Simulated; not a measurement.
# Cd (R-3m): single point from a Python script

What energy and properties does Cd (R-3m) have at the given structure? A script is to give a single point; the system is Cd (R-3m).

All numbers are computed with an electronic-structure code, driven from Python. Level of theory: DFT LDA, plane waves, PAW.

### Step 1. The structure

Symmetry: R-3m, No. 166, trigonal system. Conventional cell: a = 3.216 Å, b = 3.216 Å, c = 7.348 Å, α = 90.00°, β = 90.00°, γ = 120.00°. Around Cd (site symmetry -3m) lie 12 Cd at 3.07 to 3.22 Å.

The script holds or builds the structure itself.

### Step 2. Script

scf_cd.py reads:

```python
# -*- coding: utf-8 -*-
"""SCF run for Cd."""

from collections import Counter
import json

import dft as az
from ase import Atoms
from ase.io import write
import numpy as np
from pymatgen.analysis.ewald import EwaldSummation
from pymatgen.core import Structure

vectors = np.array([
    [1.608029, 0.928396, 2.449287],
    [-1.608029, 0.928396, 2.449287],
    [0.0, -1.856792, 2.449287],
])
structure = az.Lattice.of(vectors).atom("Cd", [0.0, 0.0, 0.0])

# settings of the run
setup = (
    structure.calculation()
    .kpoints(9, 9, 9, center="gamma")  # sampling of the Brillouin zone
    .scf(tolerance=1e-09, extra_bands=4)
    .occupations(az.OccupationsMethod.GAUSSIAN, width=0.1)  # the run then minimises F = E - TS
    .mixing("msr1", preconditioner="local_kerker")
    .functional(az.Functional.LDA)
    .compute(potential=True, density=True)
)
outcome = setup.run(events_out="events.ndjson")
summary = outcome.report
with open("events.ndjson") as stream:
    kinds = Counter(json.loads(line)["event"] for line in stream)
print("events:", {kind: kinds[kind] for kind in ("scf_iter", "scf_done", "notice", "finished")})

energy = summary["free_energy_ev"]
print("Cd: {:.6f} eV = {:.6f} Ry = {:.6f} Ha".format(energy, energy / 13.605693, energy / 27.211386))
print("Fermi level {:.4f} eV, {} k-points, {} symmetry operations".format(summary["fermi_energy_ev"], summary["n_kpoints"], summary["n_symmetry_ops"]))

final = Structure(outcome.lattice.cell_ang, [s.symbol for s in outcome.lattice.sites], [s.position_frac for s in outcome.lattice.sites])
# check the ion-ion term with an independent Ewald sum
ions = final.copy()
ions.add_oxidation_state_by_site([summary["n_electrons"] / len(ions)] * len(ions))
print(f"Ewald sum by pymatgen {EwaldSummation(ions).total_energy:.4f} eV, by the run {summary['components']['e_ewald']:.4f} eV")

v = outcome.potential()
line = v.v_es_ev.mean(axis=(0, 1))
print("planar mean of the electrostatic potential along the third grid axis (eV):")
print(np.round(line[:: max(len(line) // 12, 1)], 3))

image = Atoms([s.symbol for s in outcome.lattice.sites], positions=[s.position_ang for s in outcome.lattice.sites], cell=outcome.lattice.cell_ang, pbc=True)
write("final.extxyz", image)

terms = summary["components"]
print({name: round(terms[name], 3) for name in ("e_kinetic", "e_hartree", "e_xc", "e_local", "e_nonlocal")})

rho = outcome.density()
total = sum(ch.density_e_per_ang3 for ch in rho.channels[:2]) if len(rho.channels) < 3 else rho.channels[0].density_e_per_ang3
print("grid", rho.dims, "electrons", round(float(total.mean() * rho.cell_volume_ang3), 4))
print(f"density range {total.min():.4f} to {total.max():.4f} e/A^3")
print(np.array2string(total[:: max(rho.dims[0] // 8, 1), :: max(rho.dims[1] // 8, 1), 0], precision=3, suppress_small=True))
```

### Step 3. The run

Started as:

```console
> python scf_cd.py
```

The program printed:

```text
DeckWarning: basis.ecutwfc = 420 eV, auto-derived from the records' recommended cutoffs: set by Cd (normal level)
events: {'scf_iter': 6, 'scf_done': 1, 'notice': 1, 'finished': 1}
Cd: -8117.835686 eV = -596.649923 Ry = -298.324962 Ha
Fermi level 13.9516 eV, 85 k-points, 12 symmetry operations
Ewald sum by pymatgen -2969.5022 eV, by the run -2969.5022 eV
planar mean of the electrostatic potential along the third grid axis (eV):
[ 4.145  4.894  6.781  9.384 12.387 14.58  15.164 14.58  12.387  9.384
  6.781  4.894]
{'e_kinetic': 505.108, 'e_hartree': 1383.972, 'e_xc': -175.797, 'e_local': -2955.579, 'e_nonlocal': 39.493}
grid (24, 24, 24) electrons 20.0
density range 0.0611 to 26.5970 e/A^3
[[26.597 14.256  2.241  0.32   0.169  0.32   2.241 14.256]
 [14.256  4.34   0.587  0.182  0.172  0.498  3.646 13.439]
 [ 2.241  0.587  0.197  0.129  0.167  0.451  1.805  3.646]
 [ 0.32   0.182  0.129  0.117  0.146  0.254  0.451  0.498]
 [ 0.169  0.172  0.167  0.146  0.134  0.146  0.167  0.172]
 [ 0.32   0.498  0.451  0.254  0.146  0.117  0.129  0.182]
 [ 2.241  3.646  1.805  0.451  0.167  0.129  0.197  0.587]
 [14.256 13.439  3.646  0.498  0.172  0.182  0.587  4.34 ]]
```

(Warnings from the package without file and line.)

Wall time 3.6 s (1 thread of Arm Neoverse N1, shared host); peak memory 0.38 GiB.

It wrote final.extxyz:

```xyz
1
Lattice="1.6080290207718577 0.9283959880073624 2.449287 -1.6080290207718577 0.9283959880073624 2.449287 0.0 -1.856791976014725 2.449287" Properties=species:S:1:pos:R:3 pbc="T T T"
Cd       0.00000000       0.00000000       0.00000000
```

Lines on the test bed's own set-up are left out of the output.

A comment line of the script is reworded here; the code is as run.

### Step 4. The run's own record

The report of the run holds:

```
                                                                  item        value
                                                     SCF cycles in all            6
                                                       k-points solved           85
                                                           plane waves          435
                                                                 bands           14
                                                     valence electrons           20
                                                      free energy (eV)  -8117.83569
                                                      Fermi level (eV)       13.952
lowest empty less highest filled level on the mesh, by band count (eV)       -1.969
```

### Step 5. Again, from the shell

The engine's input of that run, saved to a file, gives the whole log.

input.yaml reads:

```yaml
crystal:
  lattice:
    - [1.608029, 0.928396, 2.449287]
    - [-1.608029, 0.928396, 2.449287]
    - [0.0, -1.856792, 2.449287]
  atoms:
    - { symbol: Cd, position: [0.0, 0.0, 0.0] }
kpoints:
  mp_grid: { grid: [9, 9, 9], shift: [0.0, 0.0, 0.0] }
hamiltonian:
  xc: lda
scf:
  n_extra_bands: 4
  convergence: { dr2_threshold: 1.0e-09 }
  mixing: { algorithm: msr1, preconditioner: local_kerker }
  occupations: { method: gaussian, width: 0.1 }
output:
  write_density: true
  write_potential: true
```

Started as:

```console
> dft run input.yaml --threads 1 --pin off --max-ram 3072MiB --backend cpu --events-out ev --progress --plain --runs-dir out
```

The program printed:

```text
Warning: RAYON_NUM_THREADS=1 ignored (pool sized by the plan → 1); use --threads N
scf.n_extra_bands = 4 over 10 filled bands (N_el = 20.0): the run solves 14 bands
Engine: dft, aarch64-unknown-linux-gnu
Pseudopotentials: kind: paw
Pseudopotential: Cd, paw, valence charge 20, recommended cutoff 420 eV (normal), Cd.paw
Functional definition: SPW92
  exchange = slater_x
  correlation = pw_c
Crystal: 1 atoms, lattice volume = 21.939 Å³
Basis set: ecut = 420 eV, 435 PW (Γ)
Bands: 14, of which v1, the nominal top of the filled ones, is band 10 counted from 1 (9 counted from 0)
Symmetry: 12 space group operations
Space group: R-3m (ITA 166), of the structure as read, at distance tolerance 2.8e-5 Å
k-points: 85 of 729
Non-local potential: Cd, projectors of the file, l = 0: 3, l = 1: 2, l = 2: 2, l = 3: 1
PAW form: soft (Blöchl's): semilocal exchange-correlation on the pseudo side does not see the compensation charge
PAW frozen core: Cd, regenerated for the run's functional, and the local potential with it (the file was generated under x = pbe(κ = 0.804, μ = 0.2195149727645171), c = pbe(β = 0.06672455060314922))
PAW one-centre angular grid: Cd, 590 points (default); XC on 64 Gauss nodes
Initial density: superposition of atomic densities (neutral atoms: chi_scale 0, normalization atom), corrected by the library's trained network
Initial wavefunctions: pseudopotential atomic-orbital guess
Functional: x = slater, c = lda
SCF iter   1: F=—  HF=-8117.840354 eV  |F-HF|=—  |Δ(HF+E_count)|=         —  Δρ=9.87e-3  dr2=1.42e-2  ethr=1.77e-3  ⟨swp⟩=5.1  Hψ=6034  notcnv=0
SCF iter   2: F=—  HF=-8117.835945 eV  |F-HF|=—  |Δ(HF+E_count)|=   4.41e-3  Δρ=3.09e-3  dr2=1.05e-3  ethr=7.10e-5  ⟨swp⟩=2.5  Hψ=2636  notcnv=0
SCF iter   3: F=—  HF=-8117.835684 eV  |F-HF|=—  |Δ(HF+E_count)|=   2.61e-4  Δρ=1.03e-3  dr2=5.80e-5  ethr=5.24e-6  ⟨swp⟩=2.0  Hψ=1596  notcnv=0
SCF iter   4: F=—  HF=-8117.835685 eV  |F-HF|=—  |Δ(HF+E_count)|=   1.06e-6  Δρ=5.10e-5  dr2=5.37e-7  ethr=2.90e-7  ⟨swp⟩=2.1  Hψ=2017  notcnv=0
SCF iter   5: F=—  HF=-8117.835686 eV  |F-HF|=—  |Δ(HF+E_count)|=   1.55e-6  Δρ=8.06e-6  dr2=8.73e-9  ethr=2.68e-9  ⟨swp⟩=2.1  Hψ=1575  notcnv=0
SCF iter   6: F=-8117.835686 eV  HF=-8117.835686 eV  |F-HF|=2.67e-10  |Δ(HF+E_count)|=   1.23e-9  Δρ=2.10e-6  dr2=4.68e-10  ethr=5.00e-12  ⟨swp⟩=2.2  Hψ=2420  notcnv=0
SCF 1 converged in 6 iterations: F = -8117.835686 eV  dr2 = 4.68e-10
SCF converged after 6 iterations
Free energy (F): -8117.835686 eV
Harris-Foulkes:  -8117.835686 eV  (|F-HF|=2.67e-10)
Internal energy: -8117.834639 eV  (E = F + TS)
E sigma→0 (E₀):  -8117.835163 eV
Entropy (-TS):   -0.001047 eV (-1.047 meV/atom)
Fermi energy:    13.951625 eV
--- Per-component energies (eV) ---
  E_band       = -404.584924
  E_kinetic    = 505.107954
  E_local      = -2955.578789  (includes V_loc(G=0)·N_el)
  E_nonlocal   = 39.492600
  E_hartree    = 1383.972045
  E_xc         = -175.796755
  E_vxc        = -221.747207  (∫ρ·V_xc dr)
  E_paw        = -3946.296116  (= ΣΔE_a)
  E_vpaw       = -539.804647  (= ΣTr[D̂ρ^β])
  E_aug_tail   = 0.000010  (compensation charges beyond the density's cutoff)
  E_ewald      = -2969.502158
  E_core_change = 0.766569  (= ΣΔE_core)
  E_smearing   = -0.001047  (= −TS)
  E_closure    = -0.000000  (closes the sum)
  Σ components = -8117.835686   (vs F -8117.835686, Δ=0.00e0)
--- Band table (eV; the first three rows and the last of 85) ---
  k-point 0: bands = ["-88.7502", "-49.8624", "-49.8624", "-49.8556", "4.7968", "4.7968", "4.9918", "5.1878", "5.3674", "5.3674", "26.8813", "27.7324", "27.7324", "30.4025"]
  k-point 1: bands = ["-88.7499", "-49.8658", "-49.8628", "-49.8569", "4.7720", "4.8247", "5.0469", "5.3592", "5.3630", "5.4991", "24.7014", "27.1410", "27.5200", "29.9247"]
  k-point 2: bands = ["-88.7492", "-49.8752", "-49.8638", "-49.8590", "4.6442", "4.8531", "5.1149", "5.3996", "5.4187", "6.5065", "20.6794", "26.9977", "27.0447", "29.0923"]
  k-point 84: bands = ["-88.7464", "-49.8977", "-49.8731", "-49.8715", "4.4808", "4.8455", "4.9477", "5.6500", "5.7496", "12.2313", "13.7976", "22.8087", "24.4495", "25.6323"]
```

It took 2.5 s on 1 thread of Arm Neoverse N1, shared host; peak memory 0.25 GiB.

Script and command line differ by 0.000 meV in the energy.

### Step 6. Outcome

| quantity | value |
| --- | --- |
| free energy | -8117.8357 eV |
| gap on the mesh | none |

Filled and empty levels meet on the mesh: no gap at this level. Notes:
- The mesh is modest for a metal, so energies can be off by several to tens of meV an atom and pressures by half a GPa or more; differences at equal mesh fare better.
- The zero of the levels is a convention of the potentials, so an absolute Fermi energy is no work function.
- Grid values close to the nuclei reflect the PAW or pseudopotential construction, not the all-electron fields.
- This isn't the structure that Cd takes at ambient conditions. 
